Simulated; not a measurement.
# CrCl (sextet): PBE, r2SCAN, PBE0, B3LYP, wB97M-V, B2PLYP over vertical spin and charge gaps, def2-SVP

How well do these functionals follow the top wave-function level for CrCl (sextet) over vertical spin and charge gaps?

Program: an electronic-structure code, Gaussian basis. Level of theory: def2-SVP, all electrons in the functionals, frozen cores in the correlation of double hybrids and RPA. These are calculated values, not measurements.

To be run: PBE, r2SCAN, PBE0, B3LYP, wB97M-V, B2PLYP, at charge 0, sextet; charge 0, quartet; charge 0, octet; charge 1, quintet; charge 1, septet.

23 further runs of the same task are left out: 9 for a known fault of the program, 6 that didn't finish, 8 set aside as unsound or not needed.

**1. What is computed**

The geometry is a PBE0/def2-TZVP stationary point (not a proven minimum).

2 atoms, charge 0, spin multiplicity 6.

Atoms are counted from 1 here; the program's logs count them from 0.

Bond lengths: Cr1–Cl2 2.202 Å.

No dispersion term is added; wB97M-V holds VV10 nonlocal correlation. B3LYP takes the VWN-RPA correlation.

The geometry shown and the zero of energy belong to the point charge 0, sextet. The yardstick, UCCSDT(Q), and other wave-function levels (R restricted, U unrestricted, valence and pair active spaces) come from earlier runs.

**2. PBE, charge 0, sextet**

in.yaml

```yaml
crystal:
  periodic: [false, false, false]
  atoms:
    - {symbol: Cr, position_ang: [0.000000, 0.000000, 0.000000]}
    - {symbol: Cl, position_ang: [0.000000, 0.000000, 2.201800]}
basis:
  gaussian: {orbitals: def2-SVP}
magnetization: {spin_polarized: true, initial_magnetization: 5}
hamiltonian: {xc: {name: PBE}}
output: {orbitals: {seedname: orbitals}}
```

Command:

```console
> dft run in.yaml --threads 1 --pin off --events-out ev --progress --plain --max-ram 2393MiB
```

The program printed (excerpt; [...] marks lines left out):

```text
Functional definition: PBE
  name "PBE"
  cite "Perdew, Burke & Ernzerhof, Phys. Rev. Lett. 77, 3865 (1996) doi:10.1103/PhysRevLett.77.3865"
  parent pbe
[...]
592 factors; their error is unknown
[...]
mean field -40925.58265511 eV, -1503.9874222192 hartree, gradient 2.2e-5 eV, S^2 8.772174; 8 other end points of the search recorded, 0 dependent functions left out
reference -40925.58270809 eV, -1503.9874241659 hartree; 23, 18 occupied and 26, 31 virtual orbitals, 592 factors
Total energy: -40925.58270809 eV, -1503.9874241659 hartree
```

It took 6.5 s on 1 thread of Arm Neoverse V2, shared host.

From the report: ⟨S²⟩ of the determinant 8.772 (pure sextet: 8.75).

**3. PBE, charge 0, quartet**

Edit in.yaml of step 2 so:

```diff
@@ -7,3 +7,3 @@
   gaussian: {orbitals: def2-SVP}
-magnetization: {spin_polarized: true, initial_magnetization: 5}
+magnetization: {spin_polarized: true, initial_magnetization: 3}
 hamiltonian: {xc: {name: PBE}}
```

Launched as before.

The program printed (excerpt; [...] marks lines left out):

```text
Functional definition: PBE
  name "PBE"
  cite "Perdew, Burke & Ernzerhof, Phys. Rev. Lett. 77, 3865 (1996) doi:10.1103/PhysRevLett.77.3865"
  parent pbe
[...]
592 factors; their error is unknown
[...]
mean field -40924.12581021 eV, -1503.9338841563 hartree, gradient 8.8e-6 eV, S^2 4.734058; 22 other end points of the search recorded, 0 dependent functions left out
reference -40924.12586116 eV, -1503.9338860289 hartree; 22, 19 occupied and 27, 30 virtual orbitals, 592 factors
Total energy: -40924.12586116 eV, -1503.9338860289 hartree
```

Wall time 31 s (1 thread of Arm Neoverse V2, shared host).

From the report: ⟨S²⟩ of the determinant 4.734 (pure quartet: 3.75). The determinant is far from a pure spin state, so its energy mixes those of several spin states (harmless only where they are near-degenerate, as at dissociation).

From charge 0, sextet: +140.6 kJ/mol.

**4. PBE, charge 0, octet**

Edit in.yaml of step 3 so:

```diff
@@ -7,3 +7,3 @@
   gaussian: {orbitals: def2-SVP}
-magnetization: {spin_polarized: true, initial_magnetization: 3}
+magnetization: {spin_polarized: true, initial_magnetization: 7}
 hamiltonian: {xc: {name: PBE}}
```

Same command.

The program printed (excerpt; [...] marks lines left out):

```text
Functional definition: PBE
  name "PBE"
  cite "Perdew, Burke & Ernzerhof, Phys. Rev. Lett. 77, 3865 (1996) doi:10.1103/PhysRevLett.77.3865"
  parent pbe
[...]
592 factors; their error is unknown
[...]
mean field -40920.68501120 eV, -1503.8074371250 hartree, gradient 3.1e-5 eV, S^2 15.752388; 8 other end points of the search recorded, 0 dependent functions left out
reference -40920.68506029 eV, -1503.8074389290 hartree; 24, 17 occupied and 25, 32 virtual orbitals, 592 factors
Total energy: -40920.68506029 eV, -1503.8074389290 hartree
```

It took 4 s on 1 thread of Arm Neoverse V2, shared host.

From the report: ⟨S²⟩ of the determinant 15.752 (pure octet: 15.75).

From charge 0, sextet: +472.6 kJ/mol.

**5. PBE, charge 1, quintet**

Edit in.yaml of step 4 so:

```diff
@@ -7,3 +7,4 @@
   gaussian: {orbitals: def2-SVP}
-magnetization: {spin_polarized: true, initial_magnetization: 7}
+total_charge: 1
+magnetization: {spin_polarized: true, initial_magnetization: 4}
 hamiltonian: {xc: {name: PBE}}
```

Launched as before.

The program printed (excerpt; [...] marks lines left out):

```text
Functional definition: PBE
  name "PBE"
  cite "Perdew, Burke & Ernzerhof, Phys. Rev. Lett. 77, 3865 (1996) doi:10.1103/PhysRevLett.77.3865"
  parent pbe
[...]
592 factors; their error is unknown
[...]
mean field -40917.31651125 eV, -1503.6836470350 hartree, gradient 2.2e-6 eV, S^2 6.135742; 18 other end points of the search recorded, 0 dependent functions left out
reference -40917.31661677 eV, -1503.6836509130 hartree; 22, 18 occupied and 27, 31 virtual orbitals, 592 factors
Total energy: -40917.31661677 eV, -1503.6836509130 hartree
```

Run time: 13 s. Hardware: 1 thread of Arm Neoverse V2, shared host.

From the report: ⟨S²⟩ of the determinant 6.136 (pure quintet: 6.00).

From charge 0, sextet: +797.6 kJ/mol.

**6. PBE, charge 1, septet**

Edit in.yaml of step 5 so:

```diff
@@ -8,3 +8,3 @@
 total_charge: 1
-magnetization: {spin_polarized: true, initial_magnetization: 4}
+magnetization: {spin_polarized: true, initial_magnetization: 6}
 hamiltonian: {xc: {name: PBE}}
```

Same command.

The program printed (excerpt; [...] marks lines left out):

```text
Functional definition: PBE
  name "PBE"
  cite "Perdew, Burke & Ernzerhof, Phys. Rev. Lett. 77, 3865 (1996) doi:10.1103/PhysRevLett.77.3865"
  parent pbe
[...]
592 factors; their error is unknown
[...]
mean field -40915.15122540 eV, -1503.6040742480 hartree, gradient 2.3e-5 eV, S^2 12.004753; 8 other end points of the search recorded, 0 dependent functions left out
reference -40915.15128431 eV, -1503.6040764130 hartree; 23, 17 occupied and 26, 32 virtual orbitals, 592 factors
Total energy: -40915.15128431 eV, -1503.6040764130 hartree
```

Wall time 6.5 s (1 thread of Arm Neoverse V2, shared host).

From the report: ⟨S²⟩ of the determinant 12.005 (pure septet: 12.00).

From charge 0, sextet: +1006.5 kJ/mol.

**7. r2SCAN, charge 0, sextet**

in.yaml

```yaml
crystal:
  periodic: [false, false, false]
  atoms:
    - {symbol: Cr, position_ang: [0.000000, 0.000000, 0.000000]}
    - {symbol: Cl, position_ang: [0.000000, 0.000000, 2.201800]}
basis:
  gaussian: {orbitals: def2-SVP}
magnetization: {spin_polarized: true, initial_magnetization: 5}
hamiltonian: {xc: {name: r2SCAN}}
```

The command is unchanged.

The program printed (excerpt; [...] marks lines left out):

```text
Functional definition: r2SCAN
  name "r2SCAN"
  cite "Furness, Kaplan, Ning, Perdew & Sun, J. Phys. Chem. Lett. 11, 8208 (2020) doi:10.1021/acs.jpclett.0c02405"
  cite "Furness, Kaplan, Ning, Perdew & Sun, J. Phys. Chem. Lett. 11, 9248 (2020) doi:10.1021/acs.jpclett.0c03077"
  parent r2scan
[...]
592 factors; their error is unknown
[...]
mean field -40935.97404257 eV, -1504.3692986647 hartree, gradient 1.3e-5 eV, S^2 8.780223; 9 other end points of the search recorded, 0 dependent functions left out
reference -40935.97406732 eV, -1504.3692995742 hartree; 23, 18 occupied and 26, 31 virtual orbitals, 592 factors
Total energy: -40935.97406732 eV, -1504.3692995742 hartree
```

Run time: 21 s. Hardware: 1 thread of Arm Neoverse V2, shared host.

From the report: ⟨S²⟩ of the determinant 8.780 (pure sextet: 8.75).

**8. r2SCAN, charge 0, quartet**

Edit in.yaml of step 7 so:

```diff
@@ -7,3 +7,3 @@
   gaussian: {orbitals: def2-SVP}
-magnetization: {spin_polarized: true, initial_magnetization: 5}
+magnetization: {spin_polarized: true, initial_magnetization: 3}
 hamiltonian: {xc: {name: r2SCAN}}
```

Launched as before.

The program printed (excerpt; [...] marks lines left out):

```text
Functional definition: r2SCAN
  name "r2SCAN"
  cite "Furness, Kaplan, Ning, Perdew & Sun, J. Phys. Chem. Lett. 11, 8208 (2020) doi:10.1021/acs.jpclett.0c02405"
  cite "Furness, Kaplan, Ning, Perdew & Sun, J. Phys. Chem. Lett. 11, 9248 (2020) doi:10.1021/acs.jpclett.0c03077"
  parent r2scan
[...]
592 factors; their error is unknown
[...]
mean field -40934.33771921 eV, -1504.3091648902 hartree, gradient 8.1e-6 eV, S^2 4.739518; 13 other end points of the search recorded, 0 dependent functions left out
reference -40934.33774867 eV, -1504.3091659728 hartree; 22, 19 occupied and 27, 30 virtual orbitals, 592 factors
Total energy: -40934.33774867 eV, -1504.3091659728 hartree
```

Wall time 45 s (1 thread of Arm Neoverse V2, shared host).

From the report: ⟨S²⟩ of the determinant 4.740 (pure quartet: 3.75). The determinant is far from a pure spin state, so its energy mixes those of several spin states (harmless only where they are near-degenerate, as at dissociation).

From charge 0, sextet: +157.9 kJ/mol.

**9. r2SCAN, charge 0, octet**

Edit in.yaml of step 8 so:

```diff
@@ -7,3 +7,4 @@
   gaussian: {orbitals: def2-SVP}
-magnetization: {spin_polarized: true, initial_magnetization: 3}
+magnetization: {spin_polarized: true, initial_magnetization: 7}
 hamiltonian: {xc: {name: r2SCAN}}
+output: {forces: true}
```

Launched as before.

The program printed (excerpt; [...] marks lines left out):

```text
Functional definition: r2SCAN
  name "r2SCAN"
  cite "Furness, Kaplan, Ning, Perdew & Sun, J. Phys. Chem. Lett. 11, 8208 (2020) doi:10.1021/acs.jpclett.0c02405"
  cite "Furness, Kaplan, Ning, Perdew & Sun, J. Phys. Chem. Lett. 11, 9248 (2020) doi:10.1021/acs.jpclett.0c03077"
  parent r2scan
[...]
592 factors; their error is unknown
[...]
mean field -40931.08524343 eV, -1504.1896386101 hartree, gradient 1.9e-5 eV, S^2 15.754080; 6 other end points of the search recorded, 0 dependent functions left out
[...]
reference -40931.08527300 eV, -1504.1896396968 hartree; 24, 17 occupied and 25, 32 virtual orbitals, 592 factors
Total energy: -40931.08527300 eV, -1504.1896396968 hartree
Atom 0 at     0.000000     0.000000     0.000000 Å, force     0.000000     0.000000    -4.026402 eV/Å
Atom 1 at     0.000000     0.000000     2.201800 Å, force    -0.000000    -0.000000     4.026402 eV/Å
Dipole moment:    -0.000000     0.000000     0.627716 e Å
```

It took 12 s on 1 thread of Arm Neoverse V2, shared host.

From the report: ⟨S²⟩ of the determinant 15.754 (pure octet: 15.75).

From charge 0, sextet: +471.7 kJ/mol.

**10. r2SCAN, charge 1, quintet**

Edit in.yaml of step 9 so:

```diff
@@ -7,4 +7,4 @@
   gaussian: {orbitals: def2-SVP}
-magnetization: {spin_polarized: true, initial_magnetization: 7}
+total_charge: 1
+magnetization: {spin_polarized: true, initial_magnetization: 4}
 hamiltonian: {xc: {name: r2SCAN}}
-output: {forces: true}
```

Launched as before.

The program printed (excerpt; [...] marks lines left out):

```text
Functional definition: r2SCAN
  name "r2SCAN"
  cite "Furness, Kaplan, Ning, Perdew & Sun, J. Phys. Chem. Lett. 11, 8208 (2020) doi:10.1021/acs.jpclett.0c02405"
  cite "Furness, Kaplan, Ning, Perdew & Sun, J. Phys. Chem. Lett. 11, 9248 (2020) doi:10.1021/acs.jpclett.0c03077"
  parent r2scan
[...]
592 factors; their error is unknown
[...]
mean field -40927.59746527 eV, -1504.0614651269 hartree, gradient 5.0e-6 eV, S^2 6.078185; 9 other end points of the search recorded, 0 dependent functions left out
reference -40927.59752115 eV, -1504.0614671804 hartree; 22, 18 occupied and 27, 31 virtual orbitals, 592 factors
Total energy: -40927.59752115 eV, -1504.0614671804 hartree
```

Run time: 23 s. Hardware: 1 thread of Arm Neoverse V2, shared host.

From the report: ⟨S²⟩ of the determinant 6.078 (pure quintet: 6.00).

From charge 0, sextet: +808.2 kJ/mol.

**11. r2SCAN, charge 1, septet**

Edit in.yaml of step 10 so:

```diff
@@ -8,3 +8,3 @@
 total_charge: 1
-magnetization: {spin_polarized: true, initial_magnetization: 4}
+magnetization: {spin_polarized: true, initial_magnetization: 6}
 hamiltonian: {xc: {name: r2SCAN}}
```

The command is unchanged.

The program printed (excerpt; [...] marks lines left out):

```text
Functional definition: r2SCAN
  name "r2SCAN"
  cite "Furness, Kaplan, Ning, Perdew & Sun, J. Phys. Chem. Lett. 11, 8208 (2020) doi:10.1021/acs.jpclett.0c02405"
  cite "Furness, Kaplan, Ning, Perdew & Sun, J. Phys. Chem. Lett. 11, 9248 (2020) doi:10.1021/acs.jpclett.0c03077"
  parent r2scan
[...]
592 factors; their error is unknown
[...]
mean field -40925.53817690 eV, -1503.9857876749 hartree, gradient 3.9e-6 eV, S^2 12.007375; 6 other end points of the search recorded, 0 dependent functions left out
reference -40925.53820158 eV, -1503.9857885819 hartree; 23, 17 occupied and 26, 32 virtual orbitals, 592 factors
Total energy: -40925.53820158 eV, -1503.9857885819 hartree
```

Wall time 11 s (1 thread of Arm Neoverse V2, shared host).

From the report: ⟨S²⟩ of the determinant 12.007 (pure septet: 12.00).

From charge 0, sextet: +1006.9 kJ/mol.

**12. PBE0, charge 0, sextet**

in.yaml

```yaml
crystal:
  periodic: [false, false, false]
  atoms:
    - {symbol: Cr, position_ang: [0.000000, 0.000000, 0.000000]}
    - {symbol: Cl, position_ang: [0.000000, 0.000000, 2.201800]}
basis:
  gaussian: {orbitals: def2-SVP}
magnetization: {spin_polarized: true, initial_magnetization: 5}
hamiltonian: {xc: {name: PBE0}}
output: {orbitals: {seedname: orbitals}}
```

Launched as before.

The program printed (excerpt; [...] marks lines left out):

```text
Functional definition: PBE0
  name "PBE0"
  cite "Adamo & Barone, J. Chem. Phys. 110, 6158 (1999) doi:10.1063/1.478522"
  cite "Perdew, Burke & Ernzerhof, Phys. Rev. Lett. 77, 3865 (1996) doi:10.1103/PhysRevLett.77.3865"
  parent pbe
[...]
517 factors; integrals over basis functions are off by at most 5.1e-4 eV
[...]
mean field -40927.43070664 eV, -1504.0553368602 hartree, gradient 3.2e-5 eV, S^2 8.772668; 1 other end points of the search recorded, 0 dependent functions left out
reference -40927.43074642 eV, -1504.0553383220 hartree; 23, 18 occupied and 26, 31 virtual orbitals, 517 factors
Total energy: -40927.43074642 eV, -1504.0553383220 hartree
```

Wall time 2.2 s (1 thread of Arm Neoverse V2, shared host).

From the report: ⟨S²⟩ of the determinant 8.773 (pure sextet: 8.75).

**13. PBE0, charge 0, quartet**

Edit in.yaml of step 12 so:

```diff
@@ -7,3 +7,3 @@
   gaussian: {orbitals: def2-SVP}
-magnetization: {spin_polarized: true, initial_magnetization: 5}
+magnetization: {spin_polarized: true, initial_magnetization: 3}
 hamiltonian: {xc: {name: PBE0}}
```

Launched as before.

The program printed (excerpt; [...] marks lines left out):

```text
Functional definition: PBE0
  name "PBE0"
  cite "Adamo & Barone, J. Chem. Phys. 110, 6158 (1999) doi:10.1063/1.478522"
  cite "Perdew, Burke & Ernzerhof, Phys. Rev. Lett. 77, 3865 (1996) doi:10.1103/PhysRevLett.77.3865"
  parent pbe
[...]
517 factors; integrals over basis functions are off by at most 5.1e-4 eV
[...]
mean field -40925.90610985 eV, -1503.9993089615 hartree, gradient 5.5e-6 eV, S^2 4.755494; 2 other end points of the search recorded, 0 dependent functions left out
reference -40925.90614772 eV, -1503.9993103533 hartree; 22, 19 occupied and 27, 30 virtual orbitals, 517 factors
Total energy: -40925.90614772 eV, -1503.9993103533 hartree
```

It took 5.5 s on 1 thread of Arm Neoverse V2, shared host.

From the report: ⟨S²⟩ of the determinant 4.755 (pure quartet: 3.75). The determinant is far from a pure spin state, so its energy mixes those of several spin states (harmless only where they are near-degenerate, as at dissociation).

From charge 0, sextet: +147.1 kJ/mol.

(Continued in part 2 of 3.)
